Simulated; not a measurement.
**TaCo under changes of volume**

One of the cells (14.445 Å³/atom); the others are scaled copies at fixed shape and fractional positions:

```
CELL_PARAMETERS angstrom
3.06840 0.00000 0.00000
0.00000 3.06840 0.00000
0.00000 0.00000 3.06840
ATOMIC_POSITIONS crystal
Ta 0.00000 0.00000 0.00000
Co 0.50000 0.50000 0.50000
```

The cell comes from a database or a generator and needn't be the stable form of this composition.

| Quantity | Value |
| --- | --- |
| Program | unnamed code |
| Functional | r2SCAN |
| Potentials or basis | built-in PAW |
| Cutoff | 500 eV (not typed: the program's choice for these potentials) |
| k mesh | 9 × 9 × 9 |
| Occupations | fermi-dirac, width 0.05 eV |
| Spin | collinear spin, ferromagnetic start |
| Starting moments | [0.0, 2.0] μB |

```csv
volume (Å³/atom),energy over the lowest point (meV/atom),pressure (GPa)
13.578,44.66,16.6
13.867,20.00,10.7
14.156,?,?
14.445,0.00,0.7
14.733,2.75,-3.6
15.022,12.85,-7.5
15.311,29.58,-11.0
```

Task: What does the run at 14.156 Å³/atom give?

Result: Energy over the lowest point 5.45 meV/atom; pressure 5.4 GPa.

Worked out: A Birch-Murnaghan fit of order 3 (a polynomial in V^(-2/3)) to the other rows has its minimum at 14.49 Å³/atom with B0 = V·E''(V) = 224 GPa and B' = 4.3. It gives 5.45 meV/atom at 14.156 Å³/atom, against the run's 5.45, and -dE/dV = 5.4 GPa, against 5.4.

Energies are extrapolated to zero smearing.

Caveats: the magnetic or orbital state may not be the lowest; the PAW data sets come from PBE, with cores solved anew for the run's functional, which leaves a small shift of forces and pressure.

Run times: 7 timed runs behind this (r2SCAN single point; inputs of 2 atoms) needed 4.5 to 5.3 s of wall time each (median 5.1 s), on 2 threads of Arm Neoverse V2. Launch command: `dft run input.yaml --threads 2 --pin off --max-ram 5632MiB --backend cpu --events-out ev --progress --plain --runs-dir out`. The hosts were shared, so the times are rough. The program was a development build.
